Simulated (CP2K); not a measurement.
Runs of CP2K 2026.2 on Si. The structure is cubic, space group Fd-3m (No. 227). Conventional cell: a = 5.444 Å, b = 5.444 Å, c = 5.444 Å, α = 90.00°, β = 90.00°, γ = 90.00°. Si (site symmetry -43m) is surrounded by 4 Si at 2.36 Å. 

```tsv
task	level	potentials or basis	smearing	EPS_DEFAULT	NGRIDS	basis sets	potentials	points a segment of the path (NPOINTS)	gap on the mesh (eV)	pressure (GPa)
band structure	TASK	POTENTIAL_UZH Si GTH-SCAN-q4; TZVP-MOLOPT-SCAN-GTH basis	fermi-dirac 0.05 eV	1.0E-9	4	Si TZVP-MOLOPT-SCAN-GTH-q4	Si GTH-SCAN-q4 of POTENTIAL_UZH	10	(a)	0.9
band structure	r2SCAN	POTENTIAL_UZH Si GTH-SCAN-q4; TZVP-MOLOPT-SCAN-GTH basis	fermi-dirac 0.1 eV	1.0E-9	4	Si TZVP-MOLOPT-SCAN-GTH-q4	Si GTH-SCAN-q4 of POTENTIAL_UZH	10	0.94	(b)
band structure	TB-mBJ	POTENTIAL_UZH Si GTH-PBE-q4; TZVP-MOLOPT-PBE-GTH basis	fermi-dirac 0.0259 eV	1.0E-9	4	Si TZVP-MOLOPT-PBE-GTH-q4	Si GTH-PBE-q4 of POTENTIAL_UZH	8	1.23	-
band structure	SCAN	POTENTIAL_UZH Si GTH-SCAN-q4; TZVP-MOLOPT-SCAN-GTH basis	fermi-dirac 0.05 eV	1.0E-9	5	Si TZVP-MOLOPT-SCAN-GTH-q4	Si GTH-SCAN-q4 of POTENTIAL_UZH	6	1.07	-1.5
```

Alike in all rows: no spin polarisation; cell as given; k mesh 8 × 8 × 8.

Question: Estimate the missing entries.

Answer: (a) 1.10; (b) -1.0.

Caveats: the basis of atomic orbitals isn't converged, which shifts pressures, moduli and gaps; the potentials were made for another functional, which shifts forces and pressure (some runs); this is a model potential without an energy functional, so only levels have meaning (some runs).

Wall-clock times with 2 atoms in the input: r2SCAN band structure, 56 s; TASK band structure, 59 s; TB-mBJ band structure, 75 s; SCAN band structure, 86 s. They ran on one thread of Arm Neoverse V2. Launch command: `OMP_NUM_THREADS=1 cp2k.psmp -i si_bands.inp -o si_bands.out`. The times give a sense of scale, and aren't a controlled comparison. The hosts were shared, so the times are rough.
